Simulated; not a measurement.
# B3Ru2: a trial structure relaxed, part 4 of 4

Where does this trial cell of B3Ru2 go when cell and atoms are let free?

DFT PBE, scalar-relativistic, plane waves, PAW.

## (6) Variant: xc_grid 3, n_extra_bands 2

File input.yaml:

```yaml
crystal:
  lattice:
    - [3.5785438429, 0.0, 0.0]
    - [-1.7892719214, 3.0991098766, 0.0]
    - [0.0, 0.0, 4.3012913639]
  atoms:
    - { symbol: B, position: [0.0, 0.0, 0.708658379] }
    - { symbol: B, position: [0.0, 0.0, 0.291341621] }
    - { symbol: B, position: [0.6666666667, 0.3333333333, 0.0] }
    - { symbol: Ru, position: [0.6666666667, 0.3333333333, 0.5] }
    - { symbol: Ru, position: [0.3333333333, 0.6666666667, 0.0] }
basis:
  ecutwfc: 420
  xc_grid: 3
kpoints:
  mp_grid: { grid: [12, 12, 10] }
hamiltonian:
  xc: pbe
scf:
  occupations: { method: gaussian, width: 0.1 }
  n_extra_bands: 2
output:
  forces: true
  eigenvalues: true
  stress: true
```

Launch:

```
dft run input.yaml --threads 1 --pin off --max-ram 2560MiB --backend cpu --events-out ev --progress --plain --runs-dir out
```

Standard output, shortened:

```text
Warning: RAYON_NUM_THREADS=1 ignored (pool sized by the plan → 1); use --threads N
scf.n_extra_bands = 2 over 21 filled bands (N_el = 41.0): the run solves 23 bands
[...]
Pseudopotentials: kind: paw
Pseudopotential: B, paw, valence charge 3, recommended cutoff 420 eV (normal), B.paw
Pseudopotential: Ru, paw, valence charge 16, recommended cutoff 420 eV (normal), Ru.paw
Functional definition: PBE
[...]
Crystal: 5 atoms, lattice volume = 47.703 Å³
[...]
  atom   2  B     -0.00000000     0.00000000    -0.00330929
  atom   3  B     -0.00000000     0.00000000     0.00000000
  atom   4  Ru     0.00000000    -0.00000000     0.00000000
  atom   5  Ru    -0.00000000     0.00000000     0.00000000
[...]
--- Stress (GPa, compression-positive) ---
       -0.035473      -0.000000       0.000000
       -0.000000      -0.035473      -0.000000
        0.000000      -0.000000       0.013024
  P = ⅓ Tr σ = -0.0193 GPa (-0.193 kbar)
--- Band table (eV; the first three rows and the last of 114) ---
[... band rows left out ...]
[...]
```

Wall time 24 s (1 thread of Intel Xeon at 2.50GHz (Skylake/Cascade Lake), shared host); peak memory 0.44 GiB.

```csv
run,ending,energy change,pressure (GPa),gap (eV),force (eV/Å),cycles,time
step 5,converged,0,0.0,0.00,0.00,-,2.5 min
variant,converged,0.0 meV/atom,0.0,0.00,0.00,8,24 s
```

Changing the numerical grids and band count leaves the energy as it was (0.0 meV/atom).

## (7) Summary of results

What follows sums up all 4 parts. Changes of volume or cell count from the first structure of part 1.

```
                              quantity                                                                       value
symmetry at the end (tolerance 0.05 Å)                                                 space group P-6m2 (No. 187)
                     conventional cell  a = 3.579 Å, b = 3.579 Å, c = 4.301 Å, α = 90.00°, β = 90.00°, γ = 120.00°
                                volume                                                                9.54 Å³/atom
              energy over the elements                                                               +0.21 eV/atom
                       gap on the mesh                                                                none (metal)
```

What this shows: The space group P-6m2 (No. 187) is kept, and the volume per atom grows by 1.5 % from the first guess. The formation energy is positive, so the separate elements lie lower. No finished test with a distortion of lower symmetry is shown, so the end may be a saddle point. Other magnetic orders were not searched.
